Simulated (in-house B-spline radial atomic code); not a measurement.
# U⁷⁺: binding energies from hole states

How tightly is each shell of U⁷⁺ bound, and how much do the other electrons relax when one leaves?

Method: Dirac-Hartree-Fock, average of configuration, Fermi nucleus, basis-set limit. Code: in-house B-spline radial atomic code version 1.

## Step 1: What is computed

| Quantity | Value |
| --- | --- |
| element | uranium (Z = 92) |
| charge | +7 |
| electrons | 85 |
| configuration | [Xe] 4f14 5d10 6s2 6p5 |
| Hamiltonian | Dirac-Coulomb |
| nucleus | Fermi, rms radius 5.857 fm |

The outer shells:

[Xe] 4f14 5d10 6s2 6p5
```
[Xe] core
4f [↑↓][↑↓][↑↓][↑↓][↑↓][↑↓][↑↓]
5d [↑↓][↑↓][↑↓][↑↓][↑↓]
6s [↑↓]
6p [↑↓][↑↓][↑ ]
```

The boxes draw the filling by Hund's rule, which heavy ions in jj coupling don't follow; these runs average over all states of the configuration.

Settings, as recorded:

```ini
Z = 92
electrons = 85.0
configuration = [Xe] 4f14 5d10 6s2 6p5
hamiltonian = dirac
method = hf
spin_polarised = False
nucleus = fermi
rms_radius = 5.8571
mass_number = 238
atomic_mass = 238.050786936
speed_of_light = 137.035999084
```

This reference run was done before. Its total energy is -28042.624309 hartree, and its levels are (the highest eight at most):

```csv
orbital,occupation,energy (eV),<r> (bohr)
5s1/2,2,-434.33,0.6693
5p1/2,2,-366.68,0.6965
5p3/2,4,-310.60,0.7693
5d3/2,4,-206.96,0.8537
5d5/2,6,-198.29,0.8792
6s1/2,2,-138.48,1.397
6p1/2,1.66667,-115.00,1.501
6p3/2,3.33333,-102.38,1.647
```

## Step 2: The 3d5/2 hole

In configurations, a minus sign after the shell means j = l − 1/2 and a plus sign j = l + 1/2; the count of electrons follows.

Settings, as recorded:

```ini
Z = 92
electrons = 84.0
configuration = 1s2 2s2 2p6 3s2 3p6 3d-4 3d+5 4s2 4p6 4d10 4f14 5s2 5p6 5d10 6s2 6p5
hamiltonian = dirac
method = hf
spin_polarised = False
nucleus = fermi
rms_radius = 5.8571
mass_number = 238
atomic_mass = 238.050786936
speed_of_light = 137.035999084
```

## Step 3: The 4s hole

Settings, as recorded:

```ini
Z = 92
electrons = 84.0
configuration = 1s2 2s2 2p6 3s2 3p6 3d10 4s1 4p6 4d10 4f14 5s2 5p6 5d10 6s2 6p5
hamiltonian = dirac
method = hf
spin_polarised = False
nucleus = fermi
rms_radius = 5.8571
mass_number = 238
atomic_mass = 238.050786936
speed_of_light = 137.035999084
```

## Step 4: The 4p1/2 hole

Settings, as recorded:

```ini
Z = 92
electrons = 84.0
configuration = 1s2 2s2 2p6 3s2 3p6 3d10 4s2 4p-1 4p+4 4d10 4f14 5s2 5p6 5d10 6s2 6p5
hamiltonian = dirac
method = hf
spin_polarised = False
nucleus = fermi
rms_radius = 5.8571
mass_number = 238
atomic_mass = 238.050786936
speed_of_light = 137.035999084
```

## Step 5: The 4p3/2 hole

Settings, as recorded:

```ini
Z = 92
electrons = 84.0
configuration = 1s2 2s2 2p6 3s2 3p6 3d10 4s2 4p-2 4p+3 4d10 4f14 5s2 5p6 5d10 6s2 6p5
hamiltonian = dirac
method = hf
spin_polarised = False
nucleus = fermi
rms_radius = 5.8571
mass_number = 238
atomic_mass = 238.050786936
speed_of_light = 137.035999084
```

## Step 6: The 4d3/2 hole

Settings, as recorded:

```ini
Z = 92
electrons = 84.0
configuration = 1s2 2s2 2p6 3s2 3p6 3d10 4s2 4p6 4d-3 4d+6 4f14 5s2 5p6 5d10 6s2 6p5
hamiltonian = dirac
method = hf
spin_polarised = False
nucleus = fermi
rms_radius = 5.8571
mass_number = 238
atomic_mass = 238.050786936
speed_of_light = 137.035999084
```

## Step 7: The 4d5/2 hole

Settings, as recorded:

```ini
Z = 92
electrons = 84.0
configuration = 1s2 2s2 2p6 3s2 3p6 3d10 4s2 4p6 4d-4 4d+5 4f14 5s2 5p6 5d10 6s2 6p5
hamiltonian = dirac
method = hf
spin_polarised = False
nucleus = fermi
rms_radius = 5.8571
mass_number = 238
atomic_mass = 238.050786936
speed_of_light = 137.035999084
```

## Step 8: The 4f5/2 hole

Settings, as recorded:

```ini
Z = 92
electrons = 84.0
configuration = 1s2 2s2 2p6 3s2 3p6 3d10 4s2 4p6 4d10 4f-5 4f+8 5s2 5p6 5d10 6s2 6p5
hamiltonian = dirac
method = hf
spin_polarised = False
nucleus = fermi
rms_radius = 5.8571
mass_number = 238
atomic_mass = 238.050786936
speed_of_light = 137.035999084
```

## Step 9: The 4f7/2 hole

Settings, as recorded:

```ini
Z = 92
electrons = 84.0
configuration = 1s2 2s2 2p6 3s2 3p6 3d10 4s2 4p6 4d10 4f-6 4f+7 5s2 5p6 5d10 6s2 6p5
hamiltonian = dirac
method = hf
spin_polarised = False
nucleus = fermi
rms_radius = 5.8571
mass_number = 238
atomic_mass = 238.050786936
speed_of_light = 137.035999084
```

Q: What does each hole state cost in eV, and how does that compare with the orbital energies or single holes?

As calculated:

| hole | ΔSCF (eV) | with Breit, QED, recoil (eV) | −ε of the parent (eV) | −ε less ΔSCF (eV) |
| --- | --- | --- | --- | --- |
| 3d5/2 | 3664.18 | 3658.83 | 3696.73 | 32.55 |
| 4s | 1558.37 | 1553.14 | 1571.26 | 12.89 |
| 4p1/2 | 1391.40 | 1386.63 | 1404.45 | 13.04 |
| 4p3/2 | 1157.54 | 1155.32 | 1168.87 | 11.34 |
| 4d3/2 | 890.32 | 889.18 | 901.94 | 11.62 |
| 4d5/2 | 847.18 | 846.64 | 858.30 | 11.12 |
| 4f5/2 | 494.54 | 494.81 | 506.45 | 11.91 |
| 4f7/2 | 483.58 | 484.13 | 495.23 | 11.65 |

**Reading.** Every ΔSCF value lies below −ε, since the other electrons relax into the hole: by 32.6 eV for 3d5/2 and 11.65 eV for 4f7/2. The spin-orbit splitting of the 4f hole is 10.68 eV with those corrections. Two partly filled shells share a symmetry and can mix in the average, which may lower the energy, in these hole states: 4p1/2; 4p3/2. Values are for the free ion, measured from the vacuum level.

Run times: 9 timed runs behind this took 1.5 to 1.7 s of wall time each (median 1.6 s), on one thread (processor not recorded).
